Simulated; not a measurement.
# Sc6FeTe2 (P-62m): energies of magnetic orders, part 2 of 2

Which of a few magnetic orders of Sc6FeTe2 (P-62m) is lowest at one geometry?

DFT PBE, scalar-relativistic, plane waves, PAW. Earlier steps stand in the parts before.

## Step 5: Antiferromagnetic, propagation vector (0, 1/2, 0)

The input, input.yaml:

```yaml
crystal:
  lattice:
    - [0.0, 0.0, 3.7967975928]
    - [7.7198884869, 0.0, 0.0]
    - [0.0, 13.371239088, 0.0]
  atoms:
    - { symbol: Sc, position: [0.5, 0.2329204937, 0.0] }
    - { symbol: Sc, position: [0.5, 0.3835397532, 0.3835397532] }
    - { symbol: Sc, position: [0.5, -0.1164602468, 0.1164602468] }
    - { symbol: Sc, position: [0.0, 0.6164721443, 0.0] }
    - { symbol: Sc, position: [0.0, 0.1917639278, 0.1917639278] }
    - { symbol: Sc, position: [0.0, -0.3082360722, 0.3082360722] }
    - { symbol: Fe, position: [0.0, 0.0, 0.0], spin: 2.5 }
    - { symbol: Te, position: [0.5, 0.0, 0.3333333333] }
    - { symbol: Te, position: [0.5, 0.5, 0.1666666667] }
    - { symbol: Sc, position: [0.5, 0.7329204937, 0.5] }
    - { symbol: Sc, position: [0.5, 0.8835397532, 0.8835397532] }
    - { symbol: Sc, position: [0.5, 0.3835397532, 0.6164602468] }
    - { symbol: Sc, position: [0.0, 1.1164721443, 0.5] }
    - { symbol: Sc, position: [0.0, 0.6917639278, 0.6917639278] }
    - { symbol: Sc, position: [0.0, 0.1917639278, 0.8082360722] }
    - { symbol: Fe, position: [0.0, 0.5, 0.5], spin: -2.5 }
    - { symbol: Te, position: [0.5, 0.5, 0.8333333333] }
    - { symbol: Te, position: [0.5, 1.0, 0.6666666667] }
basis:
  ecutwfc: 420
  ecutrho_ratio: 4
kpoints:
  mp_grid: { grid: [8, 4, 2] }
hamiltonian:
  xc: pbe
scf:
  occupations: { method: gaussian, width: 0.05 }
  lower_state_search: "off"
output:
  forces: true
  stress: true
  eigenvalues: true
  populations: true
magnetization:
  spin_polarized: true
```

Run with:

```sh
dft run input.yaml --threads 4 --pin off --max-ram 10240MiB --backend cpu --events-out ev --progress --plain --runs-dir out
```

Standard output, shortened:

```text
Warning: RAYON_NUM_THREADS=4 ignored (pool sized by the plan → 4); use --threads N
[...]
Pseudopotentials: kind: paw
Pseudopotential: Sc, paw, valence charge 11, recommended cutoff 420 eV (normal), Sc.paw
Pseudopotential: Fe, paw, valence charge 16, recommended cutoff 420 eV (normal), Fe.paw
Pseudopotential: Te, paw, valence charge 16, recommended cutoff 420 eV (normal), Te.paw
Functional definition: PBE
[...]
Crystal: 18 atoms, lattice volume = 391.922 Å³
Basis set: ecut = 420 eV, 7681 PW (Γ), exchange–correlation on 54×108×180 points (8 copies of the dense FFT grid, shifted against one another)
Bands: 140, of which v1, the nominal top of the filled ones, is band 114 counted from 1 (113 counted from 0)
Symmetry: 4 space group operations
Space group: Pmm2 (ITA 25), of the structure as read, at distance tolerance 7.3e-5 Å
Magnetic group: BNS 25.64 (UNI 162), of the structure as read, at distance tolerance 7.3e-5 Å
k-points: 30 of 64 (time reversal used)
[...]
Starting moments: Σ|m| = 5 μB on 2 of 18 sites
[...]
WARN: the starting moments were not kept: the SCF closed with an absolute magnetisation of 1.0e-4 μB, where they sum to 5 μB in size (2 sites). That is at most 0.1 of that sum. Measured as dr2_m measures the in/out step, that magnetisation stands 2.7e-10 eV from none, at or under the [...]
  atom   6  Sc    -0.00299182     0.00711519    -0.00000000
  atom   7  Fe     0.00256386     0.00000000     0.00000000
  atom   8  Te    -0.00469111     0.00204513    -0.00000000
[...]
--- Stress (GPa, compression-positive) ---
       -0.050817       0.000000       0.000000
        0.000000      -0.019307       0.000000
        0.000000       0.000000       0.081626
  P = ⅓ Tr σ = 0.0038 GPa (0.038 kbar)
--- Band table (eV; the first three rows and the last of 60) ---
[...]
--- Löwdin populations: 18 sites ---
  site symbol       q [e]    m [muB]
     0     Sc     10.7584    -0.0000
     1     Sc     10.7587    -0.0000
     2     Sc     10.7587     0.0000
     3     Sc     10.7186    -0.0000
     4     Sc     10.7183     0.0000
     5     Sc     10.7183    -0.0000
     6     Fe     16.0268    -0.0000
     7     Te     16.2342    -0.0000
     8     Te     16.2342     0.0000
     9     Sc     10.7584     0.0000
    10     Sc     10.7587     0.0000
    11     Sc     10.7587    -0.0000
    12     Sc     10.7186     0.0000
    13     Sc     10.7183    -0.0000
    14     Sc     10.7183     0.0000
    15     Fe     16.0268     0.0000
    16     Te     16.2342     0.0000
    17     Te     16.2342    -0.0000
  spilling = 0.009419 (of n_electrons = 228.000000)
```

It took 3.7 min on 4 threads of Intel Xeon Platinum 8259CL at 2.50GHz (Skylake/Cascade Lake), shared host; peak memory 2.7 GiB.

In short: volume 21.773 Å³/atom, pressure 0.00 GPa, no gap, no moment left.

In this order, neighbours among magnetic atoms: 2 of 2 parallel, 4 of 8 parallel (shell by shell, nearest first).

## Step 6: No spin polarisation

The input, input.yaml:

```yaml
crystal:
  lattice:
    - [7.7198884869, 0.0, 0.0]
    - [-3.8599442434, 6.685619544, 0.0]
    - [0.0, 0.0, 3.7967975928]
  atoms:
    - { symbol: Sc, position: [0.2329204937, 0.0, 0.5] }
    - { symbol: Sc, position: [0.7670795063, 0.7670795063, 0.5] }
    - { symbol: Sc, position: [0.0, 0.2329204937, 0.5] }
    - { symbol: Sc, position: [0.6164721443, 0.0, 0.0] }
    - { symbol: Sc, position: [0.3835278557, 0.3835278557, 0.0] }
    - { symbol: Sc, position: [0.0, 0.6164721443, 0.0] }
    - { symbol: Fe, position: [0.0, 0.0, 0.0] }
    - { symbol: Te, position: [0.3333333333, 0.6666666667, 0.5] }
    - { symbol: Te, position: [0.6666666667, 0.3333333333, 0.5] }
basis:
  ecutwfc: 420
  ecutrho_ratio: 4
kpoints:
  mp_grid: { grid: [6, 6, 10] }
hamiltonian:
  xc: pbe
scf:
  occupations: { method: gaussian, width: 0.05 }
output:
  forces: true
  stress: true
  eigenvalues: true
```

Run with:

```sh
dft run input.yaml --threads 4 --pin off --max-ram 10240MiB --backend cpu --events-out ev --progress --plain --runs-dir out
```

Standard output, shortened:

```text
Warning: RAYON_NUM_THREADS=4 ignored (pool sized by the plan → 4); use --threads N
[...]
[... 5 set-up lines as earlier in the session ...]
[...]
Crystal: 9 atoms, lattice volume = 195.961 Å³
Basis set: ecut = 420 eV, 3847 PW (Γ), exchange–correlation on 108×108×54 points (8 copies of the dense FFT grid, shifted against one another)
Bands: 69, of which v1, the nominal top of the filled ones, is band 57 counted from 1 (56 counted from 0)
[... 1 set-up line as earlier in the session ...]
Space group: P-62m (ITA 189), of the structure as read, at distance tolerance 5.8e-5 Å
k-points: 42 of 360 (time reversal used)
[...]
SCF converged after 8 iterations
Free energy (F): -31260.888412 eV
[...]
E sigma→0 (E₀):  -31260.882255 eV
Entropy (-TS):   -0.012315 eV (-1.368 meV/atom)
Fermi energy:    11.993770 eV
[...]
--- Forces (eV/Å), atoms counted from 1 ---
  atom   1  Sc     0.00257762    -0.00000000     0.00000000
  atom   2  Sc    -0.00128881    -0.00223228     0.00000000
  atom   3  Sc    -0.00128881     0.00223228     0.00000000
  atom   4  Sc    -0.00057001     0.00000000     0.00000000
  atom   5  Sc     0.00028501     0.00049365     0.00000000
  atom   6  Sc     0.00028501    -0.00049365     0.00000000
  atom   7  Fe    -0.00000000    -0.00000000     0.00000000
  atom   8  Te     0.00000000    -0.00000000     0.00000000
[...]
--- Stress (GPa, compression-positive) ---
        0.013277       0.000000       0.000000
        0.000000       0.013277       0.000000
        0.000000       0.000000       0.020737
  P = ⅓ Tr σ = 0.0158 GPa (0.158 kbar)
--- Band table (eV; the first three rows and the last of 42) ---
[...]
```

Wall time 20 s (4 threads of Intel Xeon Platinum 8259CL at 2.50GHz (Skylake/Cascade Lake), shared host); peak memory 0.9 GiB.

In short: volume 21.773 Å³/atom, pressure 0.02 GPa, metallic.

## Step 7: Comparison

Orders of one name are numbered as they were run above.

```
                                            order  above the lowest (meV/atom)  largest moment (μB)  pressure (GPa)  gap on the mesh (eV)  order kept
                                    ferromagnetic                          0.0                 0.00             0.0                  0.00          no
antiferromagnetic, propagation vector (0, 0, 1/2)                          0.0                 0.00             0.0                  0.00          no
antiferromagnetic, propagation vector (0, 1/2, 0)                          0.0                 0.00             0.0                  0.00          no
                             no spin polarisation                          0.0                 0.00             0.0                  0.00         yes
```

The first row is the run of the earlier session that started with parallel moments (-3473.4314 eV/atom). A larger cell is measured against the parallel state in that same cell where that was run, so that mesh errors cancel.

The work goes on in this order: no spin polarisation, the lowest.

## Step 8: Seeking zero pressure in the chosen order

input.yaml, as its differences from that of step 6:

```diff
@@ -28 +28,5 @@
   eigenvalues: true
+relax:
+  f_tol: 0.01
+  max_steps: 30
+  cell: { stress_tol: 0.05 }
```

Run with:

```sh
dft run input.yaml --threads 4 --pin off --max-ram 10240MiB --backend cpu --events-out ev --progress --plain --runs-dir out
```

Standard output, shortened:

```text
Warning: RAYON_NUM_THREADS=4 ignored (pool sized by the plan → 4); use --threads N
[...]
[... 5 set-up lines as earlier in the session ...]
[...]
Crystal: 9 atoms, lattice volume = 195.961 Å³
Basis set: ecut = 420 eV, 3847 PW (Γ), exchange–correlation on 108×108×54 points (8 copies of the dense FFT grid, shifted against one another)
Bands: 69, of which v1, the nominal top of the filled ones, is band 57 counted from 1 (56 counted from 0)
[... 2 set-up lines as earlier in the session ...]
k-points: 42 of 360 (time reversal used)
[...]
  P = ⅓ Tr σ = 0.0158 GPa (0.158 kbar)
--- Band table (eV; the first three rows and the last of 42) ---
[...]
--- Relaxed structure (1 steps of the walk, 1 accepted, 1 SCFs on fresh bases) ---
  F+E_penalty+E_count = -31260.88841216 eV   max|allowed force component| = 2.548e-3 eV/Å   (the final SCF, on the basis selected at the relaxed cell)
  cell:  # Å, volume = 195.9612 Å³
    - [7.719888486877823, -2.8867574144157662e-11, 0.0]
    - [-3.8599442434139113, 6.6856195440336394, 0.0]
    - [0.0, 0.0, 3.7967975928]
  atoms:
    - { symbol: Sc, position: [0.23292049370000004, 0.0, 0.5] }
    - { symbol: Sc, position: [0.7670795063, 0.7670795063, 0.5] }
    - { symbol: Sc, position: [0.0, 0.23292049370000004, 0.5] }
    - { symbol: Sc, position: [0.6164721443, -4.0389678347315804e-28, 0.0] }
    - { symbol: Sc, position: [0.3835278557, 0.3835278557, 0.0] }
    - { symbol: Sc, position: [0.0, 0.6164721442999999, 0.0] }
    - { symbol: Fe, position: [0.0, 0.0, 0.0] }
    - { symbol: Te, position: [0.3333333333333333, 0.6666666666666667, 0.5] }
    - { symbol: Te, position: [0.6666666666666666, 0.3333333333333333, 0.5] }
```

Wall time 48 s (4 threads of Intel Xeon Platinum 8259CL at 2.50GHz (Skylake/Cascade Lake), shared host); peak memory 0.93 GiB.

The steps of the relaxation:

```
step  energy from step 1 (meV/atom)  largest force component (eV/Å)  pressure (GPa)  volume (Å³/atom)
   1                            0.0                           0.003            0.02            21.773
   2                            0.0                           0.003            0.02            21.773
```

Step 1 is the start. Step 2 repeats the geometry before it on a plane-wave basis chosen anew for the final cell, which leaves the energy as it was.

In short: volume 21.773 Å³/atom, pressure 0.02 GPa, metallic.

## Step 9: Summary of results

This closing draws on all 2 parts.

```
                  quantity                      value
              orders tried                          4
                    lowest       no spin polarisation
      largest moment there                    0.00 μB
volume in the chosen order  21.77 Å³/atom at 0.02 GPa
```

In words: Of the orders that kept their pattern, the lowest is: no spin polarisation. Where the order wasn't kept, moments died or turned during the run, so that row belongs to another state than the one started. Only these orders were tried, at zero temperature; the one found in experiment may not be among them. A run loses the moments it was seeded with; other starts can end magnetic. Spin–orbit coupling is left out, though the cell holds Te; it can open a gap where p bands cross.
